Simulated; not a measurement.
**Ge2H3F3: inputs that go wrong**

3 inputs were typed for Ge2H3F3. Each is run as it stands; the log then has to tell whether the result can be used.

The runs use an electronic-structure code, Gaussian basis; the settings change from run to run.

## Step 1: The geometry

The geometry comes from an earlier relaxation with PBE0-D4 in a triple-zeta def2 set; it is a stationary point, not always the lowest conformer.

SMILES `[F][Ge]([F])([F])[GeH3]`, 8 atoms, charge 0, spin multiplicity 1.

Atoms are counted from 1 here; the program's logs count them from 0.

Bond lengths: F1–Ge2 1.720 Å, Ge2–F3 1.720 Å, Ge2–F4 1.720 Å, Ge2–Ge5 2.419 Å, Ge5–H6 1.529 Å, Ge5–H7 1.529 Å, Ge5–H8 1.529 Å. Angles: F1–Ge2–F3 104.8°, F1–Ge2–F4 104.8°, F1–Ge2–Ge5 113.9°, F3–Ge2–F4 104.8°, F3–Ge2–Ge5 113.8°, F4–Ge2–Ge5 113.9°, Ge2–Ge5–H6 107.1°, Ge2–Ge5–H7 107.1°, Ge2–Ge5–H8 107.1°, H6–Ge5–H7 111.8°, H6–Ge5–H8 111.8°, H7–Ge5–H8 111.8°.

Coordinates:

```mol
F3Ge2H3
  3D, bonds by distance, orders not assigned

  8  7  0  0  0  0  0  0  0  0999 V2000
    1.3964   -1.0347    1.6621 F   0  0
    0.5796   -0.9561    0.1510 Ge  0  0
   -0.4011   -2.3679    0.1092 F   0  0
    1.8035   -1.2379   -1.0235 F   0  0
   -0.6504    1.0990   -0.1911 Ge  0  0
   -1.6881    1.1924    0.9279 H   0  0
    0.3607    2.2438   -0.1236 H   0  0
   -1.3085    1.0042   -1.5679 H   0  0
  1  2  8  0
  2  3  8  0
  2  4  8  0
  2  5  8  0
  5  6  8  0
  5  7  8  0
  5  8  8  0
M  END
```

## Step 2: Try 1

The input, in.yaml:

```yaml
crystal:
  periodic: [true, true, true]
  atoms:
    - {symbol: F, position_ang: [1.377017, -1.036373, 1.573559]}
    - {symbol: Ge, position_ang: [0.552856, -1.092342, 0.146187]}
    - {symbol: F, position_ang: [-0.456782, -2.422812, 0.222477]}
    - {symbol: F, position_ang: [1.783369, -1.204978, -0.989383]}
    - {symbol: Ge, position_ang: [-0.644021, 1.025085, -0.142924]}
    - {symbol: H, position_ang: [-1.689432, 1.184571, 0.863356]}
    - {symbol: H, position_ang: [0.440774, 2.259847, -0.128609]}
    - {symbol: H, position_ang: [-1.194907, 1.069511, -1.524854]}
basis:
  gaussian: {orbitals: def2-mTZVP}
hamiltonian: {xc: {name: r2SCAN}}
output: {forces: true}
```

Command:

```
$ dft run in.yaml --threads 4 --pin off --events-out ev --progress --plain --max-ram 10444MiB
```

The program printed:

```text
Error: YAML parse error: error: line 2 column 3: crystal: missing field `lattice` (a structure is typed as `lattice` and `atoms`, a molecule's as `atoms` in Å alone, or read from a run's directory, `checkpoint`)
 --> <input>:2:3
  |
1 | crystal:
2 |   periodic: [true, true, true]
  |   ^ crystal: missing field `lattice` (a structure is typed as `lattice` and `atoms`, a molecule's as `atoms` in Å alone, or read from a run's directory, `checkpoint`)
3 |   atoms:
4 |     - {symbol: F, position_ang: [1.377017, -1.036373, 1.573559]}
  |
```

Run time: 0.05 s. Hardware: 4 threads of Arm Neoverse V2, shared host.

**Diagnosis.** The program refused the input. The molecule is marked periodic without a cell. Its coordinates are also moved off the relaxed structure. To mend it, set periodic to false, or give a lattice.

## Step 3: Try 2

The input, in.yaml:

```yaml
crystal:
  periodic: [false, false, false]
  atoms:
    - {symbol: F, position_ang: [1.396374, -1.034652, 1.662118]}
    - {symbol: Ge, position_ang: [0.579629, -0.956114, 0.150998]}
    - {symbol: F, position_ang: [-0.401068, -2.367925, 0.109184]}
    - {symbol: F, position_ang: [1.803506, -1.237907, -1.023505]}
    - {symbol: Ge, position_ang: [-0.650424, 1.098952, -0.191053]}
    - {symbol: H, position_ang: [-1.688112, 1.192426, 0.927916]}
    - {symbol: H, position_ang: [0.360698, 2.243797, -0.123602]}
    - {symbol: H, position_ang: [-1.308504, 1.004223, -1.567855]}
basis:
  gaussian: {orbitals: cc-pVDZ}
magnetization: {spin_polarized: true, initial_magnetization: 1}
hamiltonian: {xc: {name: B2GP-PLYP}}
scf: {lower_state_search: off}
output: {forces: true}
```

Launched as before.

The program printed:

```text
Error: a molecule whose nuclei and cores have a total charge of 94 cannot have a net charge of 0 together with 1 unpaired electrons
```

Wall time 0.05 s (4 threads of Arm Neoverse V2, shared host).

**Diagnosis.** Refused before any calculation. The number of unpaired electrons doesn't fit the electron count. To mend it, make charge and initial_magnetization agree: an even electron count takes an even number of unpaired electrons.

## Step 4: Try 3

The input, in.yaml:

```yaml
crystal:
  periodic: [false, false, false]
  atoms:
    - {symbol: F, position_ang: [1.443939, -1.122432, 1.702304]}
    - {symbol: Ge, position_ang: [0.652754, -1.060996, 0.071562]}
    - {symbol: F, position_ang: [-0.365259, -2.333846, 0.145233]}
    - {symbol: F, position_ang: [1.766666, -1.310800, -0.753661]}
    - {symbol: Ge, position_ang: [-0.566101, 0.977846, -0.401110]}
    - {symbol: H, position_ang: [-1.692635, 1.316357, 0.794767]}
    - {symbol: H, position_ang: [0.469585, 2.329147, -0.237281]}
    - {symbol: H, position_ang: [-1.394553, 0.956687, -1.466353]}
basis:
  gaussian: {orbitals: def2-SVP}
hamiltonian: {xc: {name: HSE06}, dispersion: d3bj}
scf: {lower_state_search: off}
relax: {f_tol: 0.0001, max_steps: 1}
output: {forces: true}
```

The command is unchanged.

The program printed:

```text
Functional definition: HSE06
  name "HSE06"
  cite "Heyd, Scuseria & Ernzerhof, J. Chem. Phys. 118, 8207 (2003) doi:10.1063/1.1564060"
  cite "Krukau, Vydrov, Izmaylov & Scuseria, J. Chem. Phys. 125, 224106 (2006) doi:10.1063/1.2404663"
  cite "Heyd & Scuseria, J. Chem. Phys. 120, 7274 (2004) doi:10.1063/1.1668634"
  cite "Ernzerhof & Perdew, J. Chem. Phys. 109, 3313 (1998) doi:10.1063/1.476928"
  cite "Perdew, Burke & Ernzerhof, Phys. Rev. Lett. 77, 3865 (1996) doi:10.1103/PhysRevLett.77.3865"
  parent pbe
  parameter a = 0.25
  parameter omega = 0.11/bohr
  # The whole range is PBE's own exchange, as in plane waves. The composition of these papers is wPBEh.
  exchange = pbe_x - a*pbe_x_sr(omega) + a*exact_x_sr(omega)
  correlation = pbe_c
these checks for a lower state are left out or cut short: stability, starts, cluster_reference, orbital_swaps, neighbouring_geometries, increment
1255 factors; integrals over basis functions are off by at most 3.5e-4 eV
106 factors; integrals over basis functions are off by at most 1.9e-7 eV
mean field evaluation 1: about -121187.7648 eV, gradient 5.4e1 eV
mean field evaluation 2: about -121180.3657 eV, gradient 8.9e1 eV
mean field evaluation 4: about -121192.1167 eV, gradient 3.3e0 eV
mean field evaluation 8: about -121192.1522 eV, gradient 2.4e-1 eV
mean field evaluation 16: about -121192.1523 eV, gradient 1.5e-5 eV
mean field -121192.15230896 eV, -4453.7294503628 hartree, gradient 1.9e-6 eV, S^2 0.000000; 0 other end points of the search recorded, 0 dependent functions left out
the calculation of the forces begins
reference -121192.15234491 eV, -4453.7294516843 hartree; 47, 47 occupied and 74, 74 virtual orbitals, 1255 factors
relax step   1: F+E_penalty+E_count = -121192.26472489 eV  Δ(F+E_penalty+E_count) = +0.000e0 eV  max|allowed force component| = 1.899e1 eV/Å  Δτ_max = 0.0000 Å  (16 SCF iters, accepted)
Error: geometry relaxation did not converge after 1 steps: max|allowed force component| = 1.90e1 eV/Å (threshold 1.0e-4). Raise `relax.max_steps` over both its present limit and 1, loosen `relax.f_tol`, or start from a geometry closer to equilibrium. Where this run's directory can be resumed (`checkpoint.write`), a resume goes on for up to `relax.max_steps` more
```

It took 1.9 s on 4 threads of Arm Neoverse V2, shared host; peak memory 0.29 GiB.

What is wrong: The run did not converge. The relaxation is allowed too few steps for its threshold. The start was also shaken off the relaxed geometry, so there is far to go. To mend it, raise relax.max_steps.

## Step 5: How the tries ended

```
try              level          ended                                                            cause    time
  1  r2SCAN/def2-mTZVP        refused                   the molecule is marked periodic without a cell  0.05 s
  2  B2GP-PLYP/cc-pVDZ        refused  the number of unpaired electrons doesn't fit the electron count  0.05 s
  3     HSE06/def2-SVP  not converged        the relaxation is allowed too few steps for its threshold   1.9 s
```

**Reading.** 2 refused, 1 not converged. A refusal costs next to no computing time.
